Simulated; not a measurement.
**Zn: response to strain**

Aim: deform Zn (equal xx and yy strain of -2 %) and compute stress, forces and field gradients with LAPW, PAW and all-electron datasets made for the crystal.

Method: DFT PBEsol, scalar-relativistic.

## Step 1: The structure to begin with

The structure is hexagonal, space group P6_3/mmc (No. 194). Conventional cell: a = 2.665 Å, b = 2.665 Å, c = 4.947 Å, α = 90.00°, β = 90.00°, γ = 120.00°. Zn (site symmetry -6m2) has 12 Zn at 2.66 to 2.91 Å as nearest neighbours.

As a file:

```cif
data_structure
_symmetry_space_group_name_H-M 'P 1'
_symmetry_Int_Tables_number 1
_cell_length_a 2.6648
_cell_length_b 2.6648
_cell_length_c 4.9467
_cell_angle_alpha 90.000
_cell_angle_beta 90.000
_cell_angle_gamma 120.000
_cell_volume 30.42
loop_
_atom_site_label
_atom_site_type_symbol
_atom_site_fract_x
_atom_site_fract_y
_atom_site_fract_z
_atom_site_occupancy
Zn1 Zn 0.33333 0.66667 0.25000 1
Zn2 Zn 0.66667 0.33333 0.75000 1
```

Atoms are numbered in the order of the input: Zn1, Zn2.

## Step 2: After the deformation

Space group P6_3/mmc before, P6_3/mmc after.

## Step 3: All-electron LAPW

input.yaml reads:

```yaml
crystal:
  lattice:
    - [2.6115020921, 0.0, 0.0]
    - [-1.3057510461, 2.2616271538, 0.0]
    - [0.0, 0.0, 4.9467]
  atoms:
    - { symbol: Zn, position: [0.3333333333, 0.6666666667, 0.25] }
    - { symbol: Zn, position: [0.6666666667, 0.3333333333, 0.75] }
kpoints:
  mp_grid: { grid: [16, 16, 8] }
  band_path:
    path:
      - [0.0, 0.0, 0.0]
      - [0.5, 0.0, 0.0]
      - [0.3333333333, 0.3333333333, 0.0]
      - [0.0, 0.0, 0.0]
      - [0.0, 0.0, 0.5]
      - [0.5, 0.0, 0.5]
      - [0.3333333333, 0.3333333333, 0.5]
      - [0.0, 0.0, 0.5]
      - [0.5, 0.0, 0.5]
    npoints: 5
scf:
  occupations: { method: fermi_dirac, width: 0.03 }
hamiltonian:
  xc: pbesol
  pseudopotentials: { kind: all_electron, lapw: { basis_error: 0.00025 } }
output:
  forces: true
  stress: true
  eigenvalues: true
```

Started as:

```
> dft run input.yaml --threads 1 --pin off --max-ram 3072MiB --backend cpu --events-out ev --progress --plain --runs-dir out
```

What it wrote, cut to the lines that bear on the results:

```text
LAPW: plane waves up to 9.204 Å⁻¹, error target 2.5e-4 eV per atom; small_component_spin mean_spin; Zn in spheres of 1.306 Å, 20 of its electrons in bands, Dirac shells []
[...]
Pseudopotentials: kind: all_electron
Pseudopotential: Zn, LAPW, valence charge 20, Koelling and Harmon's equation, gaussian nucleus
Functional definition: PBEsol
[...]
Crystal: 2 atoms, lattice volume = 29.216 Å³
Basis set: ecut = 322.75831496482067 eV, 387 PW (Γ), exchange–correlation at level 2
Bands: 24, of which v1, the nominal top of the filled ones, is band 20 counted from 1 (19 counted from 0)
Symmetry: 24 space group operations
Space group: P63/mmc (ITA 194), of the structure as read, at distance tolerance 3.1e-5 Å
k-points: 150 of 2048
[...]
SCF iter   1: F=—  HF=-97670.117521 eV  |F-HF|=—  |Δ(HF+E_count)|=         —  Δρ=2.18e-2  dr2=8.17e-2  ethr=2.03e-4  ⟨swp⟩=3.0  Hψ=23882  notcnv=0
[...]
SCF iter   7: F=-97669.829062 eV  HF=-97669.829062 eV  |F-HF|=5.82e-11  |Δ(HF+E_count)|=   7.76e-8  Δρ=3.10e-7  dr2=1.30e-11  ethr=7.42e-12  ⟨swp⟩=3.0  Hψ=12141  notcnv=0
[...]
NSCF: frozen V_eff on 41 k-points
SCF converged after 7 iterations
Free energy (F): -97669.829062 eV
[...]
E sigma→0 (E₀):  -97669.828572 eV
Entropy (-TS):   -0.000980 eV (-0.490 meV/atom)
Fermi energy:    14.417496 eV
[...]
--- Forces (eV/Å), atoms counted from 1 ---
  atom   1  Zn     0.00000000     0.00000000     0.00000000
  atom   2  Zn    -0.00000000    -0.00000000     0.00000000
[...]
--- Stress (GPa, compression-positive) ---
       -1.024660      -0.000000       0.000000
       -0.000000      -1.024660       0.000000
        0.000000       0.000000      -4.131647
  P = ⅓ Tr σ = -2.0603 GPa (-20.603 kbar)
--- Band table (eV; the first three rows and the last of 150) ---
  k-point 0: bands = ["-111.8490", "-111.8480", "-66.1742", "-66.1607", "-66.1428", "-66.1428", "-66.1414", "-66.1414", "3.6892", "5.6314", "6.4243", "6.7013", "6.7013", "6.7510", "6.7510", "7.1420", "7.1420", "7.3469", "7.3469", "10.4891", "11.2130", "27.6388", "31.3779", "32.7173"]
[...]
```

It took 42 s on 1 thread of Arm Neoverse V1, shared host; peak memory 0.54 GiB.

Read from it: pressure -2.06 GPa; no gap.

## Step 4: PAW with frozen cores

input.yaml reads:

```yaml
crystal:
  lattice:
    - [2.6115020921, 0.0, 0.0]
    - [-1.3057510461, 2.2616271538, 0.0]
    - [0.0, 0.0, 4.9467]
  atoms:
    - { symbol: Zn, position: [0.3333333333, 0.6666666667, 0.25] }
    - { symbol: Zn, position: [0.6666666667, 0.3333333333, 0.75] }
kpoints:
  mp_grid: { grid: [16, 16, 8] }
scf:
  occupations: { method: fermi_dirac, width: 0.03 }
hamiltonian:
  xc: pbesol
  pseudopotentials: { kind: paw }
output:
  forces: true
  stress: true
  eigenvalues: true
  efg: { contact_densities: true }
```

Started as:

```
> dft run input.yaml --threads 1 --pin off --max-ram 3072MiB --backend cpu --events-out ev --progress --plain --runs-dir out
```

What it wrote, cut to the lines that bear on the results:

```text
[...]
Pseudopotentials: kind: paw
Pseudopotential: Zn, paw, valence charge 12, recommended cutoff 420 eV (normal)
Functional definition: PBEsol
[...]
Crystal: 2 atoms, lattice volume = 29.216 Å³
Basis set: ecut = 420 eV, 587 PW (Γ), exchange–correlation on 36×36×72 points (8 copies of the dense FFT grid, shifted against one another)
Bands: 16, of which v1, the nominal top of the filled ones, is band 12 counted from 1 (11 counted from 0)
Symmetry: 24 space group operations
Space group: P63/mmc (ITA 194), of the structure as read, at distance tolerance 3.1e-5 Å
k-points: 150 of 2048
[...]
SCF iter   1: F=—  HF=-6561.813090 eV  |F-HF|=—  |Δ(HF+E_count)|=         —  Δρ=5.21e-3  dr2=4.56e-3  ethr=1.77e-3  ⟨swp⟩=5.3  Hψ=11940  notcnv=0
[...]
--- Forces (eV/Å), atoms counted from 1 ---
  atom   1  Zn    -0.00000000     0.00000000     0.00000000
  atom   2  Zn     0.00000000    -0.00000000     0.00000000
[...]
--- Stress (GPa, compression-positive) ---
       -1.041098      -0.000000       0.000000
       -0.000000      -1.041098       0.000000
        0.000000       0.000000      -4.129854
  P = ⅓ Tr σ = -2.0707 GPa (-20.707 kbar)
--- PAW observables at the nuclei: V_zz in 10²¹ V/m², potentials from the cell's mean, atoms counted from 1 ---
  atom   1  Zn V_zz =    +4.841629   η = 0.0000   by run symmetry: allowed
            electrostatic potential = -3946.810409 V   contact ρ = 166281.156711 e/Å³
  atom   2  Zn V_zz =    +4.841629   η = 0.0000   by run symmetry: allowed
            electrostatic potential = -3946.810409 V   contact ρ = 166281.156711 e/Å³
--- Band table (eV; the first three rows and the last of 150) ---
  k-point 0: bands = ["0.7364", "2.6704", "3.4589", "3.7358", "3.7358", "3.7855", "3.7855", "4.1757", "4.1757", "4.3802", "4.3802", "7.5343", "8.2580", "24.6753", "28.4238", "29.7567"]
[...]
```

Run time: 5 s. Hardware: 1 thread of Arm Neoverse V1, shared host; peak memory 0.36 GiB.

Read from it: pressure -2.07 GPa; no gap; Vzz Zn1 4.84 (η = 0.00) (10²¹ V/m²).

## Step 5: Datasets made for this crystal

Changes to input.yaml since step 4:

```diff
@@ -14,3 +14,3 @@
   xc: pbesol
-  pseudopotentials: { kind: paw }
+  pseudopotentials: { kind: all_electron, datasets: crystal }
 output:
```

Started as:

```
> dft run input.yaml --threads 1 --pin off --max-ram 3072MiB --backend cpu --events-out ev --progress --plain --runs-dir out
```

What it wrote, cut to the lines that bear on the results:

```text
[...]
Pseudopotentials: kind: all_electron
Pseudopotential: Zn, paw, valence charge 20, recommended cutoff 280 eV (normal), Koelling and Harmon's equation, gaussian nucleus
Functional definition: PBEsol
[...]
Crystal: 2 atoms, lattice volume = 29.216 Å³
Basis set: ecut = 280 eV, 325 PW (Γ), exchange–correlation on 30×30×54 points (8 copies of the dense FFT grid, shifted against one another)
Bands: 16, of which v1, the nominal top of the filled ones, is band 12 counted from 1 (11 counted from 0)
Symmetry: 24 space group operations
Space group: P63/mmc (ITA 194), of the structure as read, at distance tolerance 3.1e-5 Å
k-points: 150 of 2048
[...]
SCF iter   1: F=—  HF=-97670.002758 eV  |F-HF|=—  |Δ(HF+E_count)|=         —  Δρ=4.90e-2  dr2=6.75e-1  ethr=3.00e-3  ⟨swp⟩=2.8  Hψ=12873  notcnv=0
[...]
  atom   1  Zn     0.00000000     0.00000000     0.00000000
  atom   2  Zn    -0.00000000    -0.00000000     0.00000000
[...]
--- Stress (GPa, compression-positive) ---
       -1.022540      -0.000000       0.000000
       -0.000000      -1.022540       0.000000
        0.000000       0.000000      -4.131399
  P = ⅓ Tr σ = -2.0588 GPa (-20.588 kbar)
  It holds what live shells' own plane waves past their cutoff add
--- PAW observables at the nuclei: V_zz in 10²¹ V/m², potentials from the cell's mean, atoms counted from 1 ---
  atom   1  Zn V_zz =    +4.845179   η = 0.0000   by run symmetry: allowed
            electrostatic potential = -3945.266157 V   contact ρ = 166351.058968 e/Å³
  atom   2  Zn V_zz =    +4.845179   η = 0.0000   by run symmetry: allowed
            electrostatic potential = -3945.266157 V   contact ρ = 166351.058968 e/Å³
--- Band table (eV; the first three rows and the last of 150) ---
  k-point 0: bands = ["3.6892", "5.6315", "6.4244", "6.7014", "6.7014", "6.7511", "6.7511", "7.1421", "7.1421", "7.3470", "7.3470", "10.4891", "11.2130", "27.6388"]
[...]
```

It took 15 s on 1 thread of Arm Neoverse V1, shared host; peak memory 0.51 GiB.

In short: pressure -2.06 GPa; no gap; Vzz Zn1 4.85 (η = 0.00) (10²¹ V/m²).

## Step 6: Stress and forces compared

Stress (GPa, compression positive):

```tsv
method	xx	yy	zz	yz	xz	xy
LAPW	-1.02	-1.02	-4.13	0.00	0.00	0.00
PAW	-1.04	-1.04	-4.13	0.00	0.00	0.00
crystal datasets	-1.02	-1.02	-4.13	0.00	0.00	0.00
```

| method | pressure (GPa) | Vzz Zn1 (10²¹ V/m²) | SCF cycles, all passes |
| --- | --- | --- | --- |
| LAPW | -2.06 | – | 7 |
| PAW | -2.07 | 4.84 | 6 |
| crystal datasets | -2.06 | 4.85 | 8 |

## Step 7: What came out

| quantity | value |
| --- | --- |
| pressure | LAPW -2.06, PAW -2.07, crystal datasets -2.06 GPa |
| largest shear or deviatoric stress (LAPW) | 2.07 GPa |

The largest part of the stress beyond the pressure is 2.07 GPa in size, in the zz component; the atoms are carried along and not relaxed. No run of the undeformed cell stands beside it, so the pressure holds what the given cell had before the change. PAW: stress within 0.02 GPa of LAPW. Crystal datasets: stress within 0.01 GPa of LAPW.
